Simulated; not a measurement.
**I: structure types compared**

2 trial structures of I are relaxed, then compared.

Computed with an electronic-structure code (DFT PBE, scalar-relativistic, plane waves, PAW, unless a step's input says otherwise).

## Step 1: The structure to begin with

Symmetry: Fmmm, No. 69, orthorhombic system. Conventional cell: a = 4.384 Å, b = 4.731 Å, c = 7.820 Å, α = 90.00°, β = 90.00°, γ = 90.00°. Around I (site symmetry mmm) lie 4 I at 3.23 Å.

Coordinates:

```
CELL_PARAMETERS angstrom
0.00000 2.36560 3.90984
2.19225 0.00000 3.90984
2.19225 2.36560 0.00000
ATOMIC_POSITIONS crystal
I 0.00000 0.00000 0.00000
```

This is candidate A: structure listed in a database for this formula (Fmmm, No. 69).

## Step 2: A first look at the start (candidate A)

File input.yaml:

```yaml
crystal:
  lattice:
    - [0.0, 2.3656004428, 3.9098401324]
    - [2.1922454667, 0.0, 3.9098401324]
    - [2.1922454667, 2.3656004428, 0.0]
  atoms:
    - { symbol: I, position: [0.0, 0.0, 0.0] }
basis:
  ecutwfc: 420
kpoints:
  mp_grid: { grid: [6, 6, 6] }
hamiltonian:
  xc: pbe
scf:
  occupations: { method: gaussian, width: 0.1 }
  lower_state_search: "off"
output:
  forces: true
  stress: true
  eigenvalues: true
```

Log, cut to the lines that bear on the results:

```text
Warning: RAYON_NUM_THREADS=1 ignored (pool sized by the plan → 1); use --threads N
[...]
Pseudopotentials: kind: paw
Pseudopotential: I, paw, valence charge 17, recommended cutoff 420 eV (normal), I.paw
Functional definition: PBE
[...]
Crystal: 1 atoms, lattice volume = 40.553 Å³
Basis set: ecut = 420 eV, 797 PW (Γ), exchange–correlation on 64×60×48 points (8 copies of the dense FFT grid, shifted against one another)
Bands: 13, of which v1, the nominal top of the filled ones, is band 9 counted from 1 (8 counted from 0)
Symmetry: 8 space group operations
Space group: Fmmm (ITA 69), of the structure as read, at distance tolerance 3.4e-5 Å
k-points: 46 of 216
[...]
SCF converged after 6 iterations
Free energy (F): -7512.726099 eV
[...]
E sigma→0 (E₀):  -7512.722936 eV
Entropy (-TS):   -0.006327 eV (-6.327 meV/atom)
Fermi energy:    5.624731 eV
[...]
--- Forces (eV/Å), atoms counted from 1 ---
  atom   1  I      0.00000000     0.00000000     0.00000000
[...]
--- Stress (GPa, compression-positive) ---
        0.588737      -0.000000       0.000000
       -0.000000       0.423987      -0.000000
        0.000000      -0.000000       0.853208
  P = ⅓ Tr σ = 0.6220 GPa (6.220 kbar)
--- Band table (eV; the first three rows and the last of 46) ---
  k-point 0: bands = ["-39.4021", "-39.3798", "-39.1836", "-39.1692", "-39.1174", "-7.9368", "4.0085", "6.7049", "7.0033", "10.4943", "13.5408", "14.2088", "18.2763"]
[...]
```

Run time: 0.87 s. Hardware: 1 thread of an x86-64 CPU, shared host; peak memory 0.4 GiB.

From the probe: pressure 0.6 GPa, largest force 0.00 eV/Å, gap on this mesh none (metal). The gap decides the next run's mesh: 18×18×18 points.

## Step 3: Relaxing cell and atoms (candidate A)

Edit input.yaml of step 2 so:

```diff
@@ -10,3 +10,3 @@
 kpoints:
-  mp_grid: { grid: [6, 6, 6] }
+  mp_grid: { grid: [18, 18, 18] }
 hamiltonian:
@@ -15,3 +15,2 @@
   occupations: { method: gaussian, width: 0.1 }
-  lower_state_search: "off"
 output:
@@ -20 +19,6 @@
   eigenvalues: true
+relax:
+  adjacent_minimum: "off"
+  f_tol: 0.01
+  max_steps: 80
+  cell: { stress_tol: 0.05 }
```

Log:

```text
Warning: RAYON_NUM_THREADS=1 ignored (pool sized by the plan → 1); use --threads N
Engine: dft, x86_64-unknown-linux-gnu
Pseudopotentials: kind: paw
Pseudopotential: I, paw, valence charge 17, recommended cutoff 420 eV (normal), I.paw
Functional definition: PBE
  parameter kappa = 0.804
  parameter beta = 0.06672455060314922
  exchange = pbe_x(kappa = kappa, mu = beta*pi^2/3)
  correlation = pbe_c(beta = beta)
Crystal: 1 atoms, lattice volume = 40.553 Å³
Basis set: ecut = 420 eV, 797 PW (Γ), exchange–correlation on 64×60×48 points (8 copies of the dense FFT grid, shifted against one another)
Bands: 13, of which v1, the nominal top of the filled ones, is band 9 counted from 1 (8 counted from 0)
Symmetry: 8 space group operations
Space group: Fmmm (ITA 69), of the structure as read, at distance tolerance 3.4e-5 Å
k-points: 865 of 5832
Non-local potential: I, projectors of the file, l = 0: 2, l = 1: 2, l = 2: 2, l = 3: 2
PAW form: soft (Blöchl's): semilocal exchange-correlation on the pseudo side does not see the compensation charge
PAW one-centre angular grid: I, 590 points (default); XC on 64 Gauss nodes
Initial density: superposition of atomic densities (neutral atoms: chi_scale 0, normalization atom), corrected by the library's trained network
Initial wavefunctions: pseudopotential atomic-orbital guess
Functional: x = pbe(κ = 0.804, μ = 0.2195149727645171), c = pbe(β = 0.06672455060314922)
SCF iter   1: F=—  HF=-7512.791837 eV  |F-HF|=—  |Δ(HF+E_count)|=         —  Δρ=8.57e-4  dr2=2.78e-4  ethr=1.77e-3  ⟨swp⟩=6.0  Hψ=74766  notcnv=0
preconditioner: auto → LDOS  [metal: Δε(μ)=0.003 eV  Ē_g=13.215 eV  σ=0.100 eV  W_gap=0.02  n_scr=10 (ndim 8)  ℏωp=15.4 eV  f_vac=0.087  D(μ)=0.67/eV (n_scr^D=2)  β→1.0]
SCF iter   2: F=—  HF=-7512.791926 eV  |F-HF|=—  |Δ(HF+E_count)|=   8.93e-5  Δρ=6.64e-4  dr2=1.91e-4  ethr=1.64e-6  ⟨swp⟩=2.1  Hψ=25708  notcnv=0
SCF iter   3: F=—  HF=-7512.791805 eV  |F-HF|=—  |Δ(HF+E_count)|=   1.22e-4  Δρ=1.63e-4  dr2=1.13e-5  ethr=1.12e-6  ⟨swp⟩=2.0  Hψ=18298  notcnv=0
SCF iter   4: F=—  HF=-7512.791803 eV  |F-HF|=—  |Δ(HF+E_count)|=   1.61e-6  Δρ=5.41e-5  dr2=1.11e-6  ethr=6.65e-8  ⟨swp⟩=3.0  Hψ=18841  notcnv=0
iter 5 did not close the SCF: its close was put off for the readings that it lacked (scf_convergence_deferred on its scf_iter line)
SCF iter   5: F=-7512.791802 eV  HF=-7512.791802 eV  |F-HF|=3.28e-9  |Δ(HF+E_count)|=   4.67e-7  Δρ=8.14e-6  dr2=1.73e-8  ethr=6.55e-9  ⟨swp⟩=2.0  Hψ=14064  notcnv=0
SCF iter   6: F=-7512.791802 eV  HF=-7512.791802 eV  |F-HF|=1.48e-10  |Δ(HF+E_count)|=   7.98e-9  Δρ=9.32e-7  dr2=1.96e-10  ethr=1.02e-10  ⟨swp⟩=4.7  Hψ=56344  notcnv=0
SCF 1 converged in 6 iterations: F = -7512.791802 eV  dr2 = 1.96e-10
relax step   1: F+E_penalty+E_count = -7512.79180245 eV  Δ(F+E_penalty+E_count) = +0.000e0 eV  max|allowed force component| = 0.000e0 eV/Å  Δτ_max = 0.0000 Å  P = +0.537 GPa  Ω = 40.553 Å³  (6 SCF iters, dr2 threshold 1.00e-7 eV, accepted)
Crystal: 1 atoms, lattice volume = 41.547 Å³
Basis set: ecut = 420 eV, 821 PW (Γ), exchange–correlation on 64×60×48 points (8 copies of the dense FFT grid, shifted against one another)
Initial density: handed on by an earlier stage of this run
Initial wavefunctions: those handed on with the density
iter 1 solved again at ethr=3.88e-7 eV; its pass at ethr=3.10e-3 eV (dr2=6.59e-5 eV) is discarded
SCF iter   1: F=—  HF=-7512.795539 eV  |F-HF|=—  |Δ(HF+E_count)|=         —  Δρ=3.72e-4  dr2=7.49e-5  ethr=3.88e-7  ⟨swp⟩=2.2  Hψ=98138  notcnv=0
preconditioner: auto → LDOS  [metal: Δε(μ)=0.010 eV  Ē_g=13.147 eV  σ=0.100 eV  W_gap=0.06  n_scr=10 (ndim 8)  ℏωp=15.2 eV  f_vac=0.113  D(μ)=0.68/eV (n_scr^D=2)  β→1.0]
SCF iter   2: F=—  HF=-7512.795524 eV  |F-HF|=—  |Δ(HF+E_count)|=   1.49e-5  Δρ=9.83e-5  dr2=3.44e-6  ethr=3.88e-7  ⟨swp⟩=2.1  Hψ=14507  notcnv=0
SCF iter   3: F=—  HF=-7512.795523 eV  |F-HF|=—  |Δ(HF+E_count)|=   1.11e-6  Δρ=2.12e-5  dr2=1.44e-7  ethr=2.03e-8  ⟨swp⟩=2.1  Hψ=17740  notcnv=0
SCF iter   4: F=-7512.795523 eV  HF=-7512.795523 eV  |F-HF|=8.94e-10  |Δ(HF+E_count)|=   6.47e-8  Δρ=3.78e-6  dr2=5.09e-9  ethr=5.88e-10  ⟨swp⟩=6.7  Hψ=55861  notcnv=0
SCF 2 converged in 4 iterations: F = -7512.795523 eV  dr2 = 5.09e-9
relax step   2: F+E_penalty+E_count = -7512.79552275 eV  Δ(F+E_penalty+E_count) = -3.720e-3 eV  max|allowed force component| = 0.000e0 eV/Å  Δτ_max = 0.0000 Å  P = +0.239 GPa  Ω = 41.547 Å³  energy of the carried Pulay correction = -9.689e-5 eV  (4 SCF iters, dr2 threshold 1.00e-7 eV, accepted)
Crystal: 1 atoms, lattice volume = 43.780 Å³
Basis set: ecut = 420 eV, 849 PW (Γ), exchange–correlation on 64×60×48 points (8 copies of the dense FFT grid, shifted against one another)
iter 1 solved again at ethr=3.70e-6 eV; its pass at ethr=3.10e-3 eV (dr2=6.30e-4 eV) is discarded
SCF iter   1: F=—  HF=-7512.801387 eV  |F-HF|=—  |Δ(HF+E_count)|=         —  Δρ=1.07e-3  dr2=7.39e-4  ethr=3.70e-6  ⟨swp⟩=2.0  Hψ=96569  notcnv=0
preconditioner: auto → LDOS  [metal: Δε(μ)=0.006 eV  Ē_g=13.030 eV  σ=0.100 eV  W_gap=0.03  n_scr=10 (ndim 8)  ℏωp=14.8 eV  f_vac=0.164  D(μ)=0.69/eV (n_scr^D=2)  β→1.0]
SCF iter   2: F=—  HF=-7512.801197 eV  |F-HF|=—  |Δ(HF+E_count)|=   1.90e-4  Δρ=3.04e-4  dr2=3.43e-5  ethr=3.70e-6  ⟨swp⟩=2.7  Hψ=16931  notcnv=0
SCF iter   3: F=—  HF=-7512.801187 eV  |F-HF|=—  |Δ(HF+E_count)|=   1.02e-5  Δρ=7.09e-5  dr2=1.93e-6  ethr=2.01e-7  ⟨swp⟩=2.0  Hψ=18593  notcnv=0
SCF iter   4: F=-7512.801186 eV  HF=-7512.801186 eV  |F-HF|=2.95e-8  |Δ(HF+E_count)|=   1.13e-6  Δρ=1.16e-5  dr2=3.40e-8  ethr=5.88e-10  ⟨swp⟩=5.5  Hψ=67911  notcnv=0
SCF 3 converged in 4 iterations: F = -7512.801186 eV  dr2 = 3.40e-8
relax step   3: F+E_penalty+E_count = -7512.80118616 eV  Δ(F+E_penalty+E_count) = -5.663e-3 eV  max|allowed force component| = 0.000e0 eV/Å  Δτ_max = 0.0000 Å  P = -0.022 GPa  Ω = 43.780 Å³  energy of the carried Pulay correction = -2.976e-4 eV  (4 SCF iters, dr2 threshold 1.00e-7 eV, accepted)
[... from here on, the SCF cycles and remarks between the steps are left out ...]
relax step   4: F+E_penalty+E_count = -7512.80295547 eV  Δ(F+E_penalty+E_count) = -1.769e-3 eV  max|allowed force component| = 0.000e0 eV/Å  Δτ_max = 0.0000 Å  P = -0.042 GPa  Ω = 45.309 Å³  energy of the carried Pulay correction = -4.240e-4 eV  (4 SCF iters, dr2 threshold 1.00e-7 eV, accepted)
relax step   5: F+E_penalty+E_count = -7512.80305051 eV  Δ(F+E_penalty+E_count) = -9.504e-5 eV  max|allowed force component| = 0.000e0 eV/Å  Δτ_max = 0.0000 Å  P = -0.018 GPa  Ω = 45.739 Å³  energy of the carried Pulay correction = -4.574e-4 eV  (4 SCF iters, dr2 threshold 3.81e-8 eV, accepted)
relax step   6: F+E_penalty+E_count = -7512.80411098 eV  Δ(F+E_penalty+E_count) = -1.060e-3 eV  max|allowed force component| = 0.000e0 eV/Å  Δτ_max = 0.0000 Å  P = +0.026 GPa  Ω = 45.739 Å³  stress off target by 1.03e-1 GPa  SCF on the basis re-selected at this cell (its energy is not comparable with the rows above)  (6 SCF iters)
relax step   7: F+E_penalty+E_count = -7512.80442821 eV  Δ(F+E_penalty+E_count) = -3.172e-4 eV  max|allowed force component| = 0.000e0 eV/Å  Δτ_max = 0.0000 Å  P = +0.037 GPa  Ω = 46.365 Å³  energy of the carried Pulay correction = -5.250e-5 eV  (4 SCF iters, dr2 threshold 2.64e-8 eV, accepted)
relax step   8: F+E_penalty+E_count = -7512.80467395 eV  Δ(F+E_penalty+E_count) = -2.457e-4 eV  max|allowed force component| = 0.000e0 eV/Å  Δτ_max = 0.0000 Å  P = +0.016 GPa  Ω = 47.631 Å³  energy of the carried Pulay correction = -1.629e-4 eV  (5 SCF iters, dr2 threshold 1.16e-8 eV, accepted)
relax step   9: F+E_penalty+E_count = -7512.80466792 eV  Δ(F+E_penalty+E_count) = +6.028e-6 eV  max|allowed force component| = 0.000e0 eV/Å  Δτ_max = 0.0000 Å  P = +0.000 GPa  Ω = 48.172 Å³  energy of the carried Pulay correction = -2.117e-4 eV  (6 SCF iters, accepted)
relax step  10: F+E_penalty+E_count = -7512.80465822 eV  Δ(F+E_penalty+E_count) = +9.707e-6 eV  max|allowed force component| = 0.000e0 eV/Å  Δτ_max = 0.0000 Å  P = -0.001 GPa  Ω = 48.300 Å³  energy of the carried Pulay correction = -2.232e-4 eV  (6 SCF iters, accepted)
iter 1 solved again at ethr=6.82e-7 eV; its pass at ethr=3.10e-3 eV (dr2=1.16e-4 eV) is discarded
SCF iter   1: F=—  HF=-7512.792139 eV  |F-HF|=—  |Δ(HF+E_count)|=         —  Δρ=8.50e-4  dr2=1.05e-5  ethr=6.82e-7  ⟨swp⟩=2.5  Hψ=102519  notcnv=0
preconditioner: auto → LDOS  [metal: Δε(μ)=0.023 eV  Ē_g=12.812 eV  σ=0.100 eV  W_gap=0.13  n_scr=10 (ndim 8)  ℏωp=14.1 eV  f_vac=0.249  D(μ)=0.74/eV (n_scr^D=2)  β→1.0]
SCF iter   2: F=—  HF=-7512.804838 eV  |F-HF|=—  |Δ(HF+E_count)|=   1.27e-2  Δρ=5.74e-5  dr2=3.00e-6  ethr=6.20e-8  ⟨swp⟩=2.5  Hψ=17042  notcnv=0
SCF iter   3: F=—  HF=-7512.804827 eV  |F-HF|=—  |Δ(HF+E_count)|=   1.09e-5  Δρ=2.99e-5  dr2=2.81e-7  ethr=1.76e-8  ⟨swp⟩=2.0  Hψ=13502  notcnv=0
SCF iter   4: F=—  HF=-7512.804845 eV  |F-HF|=—  |Δ(HF+E_count)|=   1.75e-5  Δρ=5.32e-6  dr2=1.04e-8  ethr=1.65e-9  ⟨swp⟩=2.1  Hψ=15249  notcnv=0
SCF iter   5: F=—  HF=-7512.804845 eV  |F-HF|=—  |Δ(HF+E_count)|=   6.81e-9  Δρ=5.77e-7  dr2=1.67e-10  ethr=6.13e-11  ⟨swp⟩=2.0  Hψ=18640  notcnv=0
SCF iter   6: F=-7512.804845 eV  HF=-7512.804845 eV  |F-HF|=3.27e-11  |Δ(HF+E_count)|=   2.04e-9  Δρ=1.12e-7  dr2=5.64e-12  ethr=1.00e-12  ⟨swp⟩=5.6  Hψ=64308  notcnv=0
SCF 11 converged in 6 iterations: F = -7512.804845 eV  dr2 = 5.64e-12
relax step  11: F+E_penalty+E_count = -7512.80484481 eV  Δ(F+E_penalty+E_count) = -1.866e-4 eV  max|allowed force component| = 0.000e0 eV/Å  Δτ_max = 0.0000 Å  P = -0.004 GPa  Ω = 48.300 Å³  stress off target by 5.92e-3 GPa  SCF on the basis re-selected at this cell (its energy is not comparable with the rows above)  (6 SCF iters)
basis re-selected at this cell: Δ(F+E_penalty+E_count) = -1.866e-4 eV, ΔP = -0.003 GPa vs the last step (what re-selecting the basis moved, of the pressure what is left beyond the Pulay correction that the steps carried, after the strain that the cell walked since its last selection, with what the two solves' SCF thresholds leave and, on support functions, any second-order correction that the steps lacked; it is no measure of the basis error at this ecutwfc). This SCF's stress stands 5.92e-3 GPa from its target on what of the cell is left free (relax.cell.stress_tol is 5.00e-2 GPa) and its largest allowed force component is 0.00e0 eV/Å (relax.f_tol is 1.00e-2 eV/Å): within both
SCF converged after 6 iterations
Free energy (F): -7512.804845 eV
Harris-Foulkes:  -7512.804845 eV  (|F-HF|=3.27e-11)
Internal energy: -7512.801124 eV  (E = F + TS)
E sigma→0 (E₀):  -7512.802984 eV
Entropy (-TS):   -0.003721 eV (-3.721 meV/atom)
Fermi energy:    3.978158 eV
--- Per-component energies (eV) ---
  E_band       = -419.008866
  E_kinetic    = 188.051814
  E_local      = -2260.363769  (includes V_loc(G=0)·N_el)
  E_nonlocal   = -92.357033
  E_hartree    = 1143.231109
  E_xc         = -127.663092
  E_vxc        = -127.954738  (∫ρ·V_xc dr)
  E_paw        = -4814.120454  (= ΣΔE_a)
  E_vpaw       = -412.847383  (= ΣTr[D̂ρ^β])
  E_aug_tail   = -0.000006  (compensation charges beyond the density's cutoff)
  E_ewald      = -1549.579694
  E_smearing   = -0.003721  (= −TS)
  E_closure    = 0.000000  (closes the sum)
  Σ components = -7512.804845   (vs F -7512.804845, Δ=0.00e0)
--- Forces (eV/Å), atoms counted from 1 ---
  atom   1  I      0.00000000     0.00000000    -0.00000000
  max |Σ_I F_I| component: 1.26e-29 eV/Å
--- Stress (GPa, compression-positive) ---
       -0.003287      -0.000000      -0.000000
       -0.000000      -0.005918      -0.000000
       -0.000000      -0.000000      -0.002557
  P = ⅓ Tr σ = -0.0039 GPa (-0.039 kbar)
--- Band table (eV; the first three rows and the last of 865) ---
  k-point 0: bands = ["-41.2112", "-41.1910", "-40.9869", "-40.9844", "-40.9259", "-9.6063", "1.5434", "4.8744", "4.8966", "8.1275", "11.4674", "12.0062", "16.5769"]
  k-point 1: bands = ["-41.2106", "-41.1912", "-40.9870", "-40.9844", "-40.9257", "-9.5758", "1.5621", "4.5746", "4.9099", "8.2033", "11.6296", "12.2566", "15.6187"]
  k-point 2: bands = ["-41.2090", "-41.1917", "-40.9873", "-40.9846", "-40.9251", "-9.4858", "1.6175", "3.8130", "4.9803", "8.4106", "11.8203", "13.1444", "14.4003"]
  k-point 864: bands = ["-41.2112", "-41.1910", "-40.9869", "-40.9843", "-40.9259", "-9.5456", "0.6324", "4.8220", "4.8445", "11.2889", "11.6668", "12.3101", "14.8827"]
--- Relaxed structure (9 steps of the walk, 9 accepted, 2 SCFs on fresh bases) ---
  F+E_penalty+E_count = -7512.80484481 eV   max|allowed force component| = 0.000e0 eV/Å   (the final SCF, on the basis selected at the relaxed cell)
  cell:  # Å, volume = 48.2999 Å³
    - [-1.3608739592697622e-31, 2.296387063476096, 4.606881433235976]
    - [2.282777972118141, 3.2343357873301656e-17, 4.606881433235976]
    - [2.282777972118141, 2.296387063476096, 1.9568948886857902e-17]
  atoms:
    - { symbol: I, position: [0.0, 0.0, 0.0] }
```

Run time: 2.8 min. Hardware: 1 thread of an x86-64 CPU, shared host; peak memory 0.87 GiB.

Step by step:

| step | energy from step 1 (eV/cell) | largest force component (eV/Å) | pressure (GPa) | volume (Å³) |
| --- | --- | --- | --- | --- |
| 1 | 0.0000 | 0.0000 | 0.54 | 40.55 |
| 2 | -0.0037 | 0.0000 | 0.24 | 41.55 |
| 3 | -0.0094 | 0.0000 | -0.02 | 43.78 |
| 4 | -0.0112 | 0.0000 | -0.04 | 45.31 |
| 5 | -0.0112 | 0.0000 | -0.02 | 45.74 |
| 6 | -0.0123 | 0.0000 | 0.03 | 45.74 |
| 7 | -0.0126 | 0.0000 | 0.04 | 46.37 |
| 8 | -0.0129 | 0.0000 | 0.02 | 47.63 |
| 9 | -0.0129 | 0.0000 | 0.00 | 48.17 |
| 10 | -0.0129 | 0.0000 | 0.00 | 48.30 |
| 11 | -0.0130 | 0.0000 | 0.00 | 48.30 |

Step 1 is the start. Steps 6, 11 each repeat the geometry before them on a plane-wave basis chosen anew, so the energy can jump there without any move.

Lengths and angles in the start's conventional setting:

|  | before | after | change |
| --- | --- | --- | --- |
| a (Å) | 4.384 | 4.566 | +4.1 % |
| b (Å) | 4.731 | 4.593 | -2.9 % |
| c (Å) | 7.820 | 9.214 | +17.8 % |
| volume (Å³/atom) | 40.55 | 48.30 | +19.1 % |
| shortest distance (Å) | 3.225 | 3.238 | +0.4 % |
| space group (0.01 Å) | Fmmm | Fmmm | same |

The end holds layers, chains or molecules that no bond joins, and this functional has no dispersion term, so the space between them comes out too large.

The run keeps the 8 symmetry operations of the start, so it could not have lowered the symmetry.

## Step 4: Relaxation repeated from the new cell (candidate A)

Edit input.yaml of step 3 so:

```diff
@@ -2,5 +2,5 @@
   lattice:
-    - [0.0, 2.3656004428, 3.9098401324]
-    - [2.1922454667, 0.0, 3.9098401324]
-    - [2.1922454667, 2.3656004428, 0.0]
+    - [0.0, 2.2963870635, 4.6068814332]
+    - [2.2827779721, 0.0, 4.6068814332]
+    - [2.2827779721, 2.2963870635, 0.0]
   atoms:
```

Log, cut to the lines that bear on the results:

```text
Warning: RAYON_NUM_THREADS=1 ignored (pool sized by the plan → 1); use --threads N
[...]
Pseudopotentials: kind: paw
Pseudopotential: I, paw, valence charge 17, recommended cutoff 420 eV (normal), I.paw
Functional definition: PBE
[...]
Crystal: 1 atoms, lattice volume = 48.300 Å³
Basis set: ecut = 420 eV, 971 PW (Γ), exchange–correlation on 72×72×48 points (8 copies of the dense FFT grid, shifted against one another)
[...]
--- Relaxed structure (1 steps of the walk, 1 accepted, 1 SCFs on fresh bases) ---
  F+E_penalty+E_count = -7512.80484481 eV   max|allowed force component| = 0.000e0 eV/Å   (the final SCF, on the basis selected at the relaxed cell)
  cell:  # Å, volume = 48.2999 Å³
    - [0.0, 2.2963870635, 4.6068814332]
    - [2.2827779721, 0.0, 4.6068814332]
    - [2.2827779721, 2.2963870635, 0.0]
  atoms:
    - { symbol: I, position: [0.0, 0.0, 0.0] }
```

Run time: 38 s. Hardware: 1 thread of an x86-64 CPU, shared host; peak memory 0.88 GiB.

The steps of the relaxation:

| step | E - E(step 1) (eV/cell) | largest force component (eV/Å) | pressure (GPa) | volume (Å³) |
| --- | --- | --- | --- | --- |
| 1 | 0.0000 | 0.0000 | 0.00 | 48.30 |
| 2 | 0.0000 | 0.0000 | 0.00 | 48.30 |

Step 1 is the start. Step 2 repeats the geometry before it on a plane-wave basis chosen anew for that cell, so its energy need not be comparable with the rows above.

Lengths and angles in the start's conventional setting:

|  | before | after | change |
| --- | --- | --- | --- |
| a (Å) | 4.566 | 4.566 | 0.0 % |
| b (Å) | 4.593 | 4.593 | 0.0 % |
| c (Å) | 9.214 | 9.214 | 0.0 % |
| volume (Å³/atom) | 48.30 | 48.30 | 0.0 % |
| shortest distance (Å) | 3.238 | 3.238 | 0.0 % |
| space group (0.01 Å) | Fmmm | Fmmm | same |

The run keeps the 8 symmetry operations of the start, so it could not have lowered the symmetry.

## Step 5: Candidate B: structure listed in a database for this formula (I4/mmm, No. 139)

Symmetry: I4/mmm, No. 139, tetragonal system. The conventional cell has a = 3.235 Å, b = 3.235 Å, c = 8.530 Å, α = 90.00°, β = 90.00°, γ = 90.00°. I (site symmetry 4/mmm) has 4 I at 3.23 Å as nearest neighbours.

```cif
data_structure
_symmetry_space_group_name_H-M 'I4/mmm'
_symmetry_Int_Tables_number 139
_cell_length_a 3.2349
_cell_length_b 3.2349
_cell_length_c 8.5296
_cell_angle_alpha 90.000
_cell_angle_beta 90.000
_cell_angle_gamma 90.000
_cell_volume 89.26
loop_
_atom_site_label
_atom_site_type_symbol
_atom_site_symmetry_multiplicity
_atom_site_Wyckoff_symbol
_atom_site_fract_x
_atom_site_fract_y
_atom_site_fract_z
_atom_site_occupancy
I1 I 2 a 0.00000 0.00000 0.00000 1
```

## Step 6: Probe: one point at the start (candidate B)

File input.yaml:

```yaml
crystal:
  lattice:
    - [-1.617456, 1.617456, 4.264808]
    - [1.617456, -1.617456, 4.264808]
    - [1.617456, 1.617456, -4.264808]
  atoms:
    - { symbol: I, position: [0.0, 0.0, 0.0] }
basis:
  ecutwfc: 420
kpoints:
  mp_grid: { grid: [8, 8, 8] }
hamiltonian:
  xc: pbe
scf:
  occupations: { method: gaussian, width: 0.1 }
  lower_state_search: "off"
output:
  forces: true
  stress: true
  eigenvalues: true
```

Log, cut to the lines that bear on the results:

```text
[...]
SCF converged after 6 iterations
Free energy (F): -7512.766955 eV
[...]
E sigma→0 (E₀):  -7512.763762 eV
Entropy (-TS):   -0.006386 eV (-6.386 meV/atom)
Fermi energy:    4.834295 eV
[...]
--- Forces (eV/Å), atoms counted from 1 ---
  atom   1  I      0.00000000     0.00000000     0.00000000
[...]
--- Stress (GPa, compression-positive) ---
        0.129284       0.000000      -0.000000
        0.000000       0.129284       0.000000
       -0.000000      -0.000000       0.152144
  P = ⅓ Tr σ = 0.1369 GPa (1.369 kbar)
--- Band table (eV; the first three rows and the last of 59) ---
  k-point 0: bands = ["-40.4326", "-40.4107", "-40.2074", "-40.2074", "-40.1484", "-8.8663", "2.5804", "5.7033", "5.7033", "9.1043", "12.3201", "12.9171", "17.3272"]
[...]
```

Wall time 1 s (1 thread of an x86-64 CPU, shared host); peak memory 0.42 GiB.

The probe gives pressure 0.1 GPa, largest force 0.00 eV/Å, gap on this mesh none (metal). By this gap the next run takes a mesh of 24×24×24.

(Part 1 of 3 ends here.)
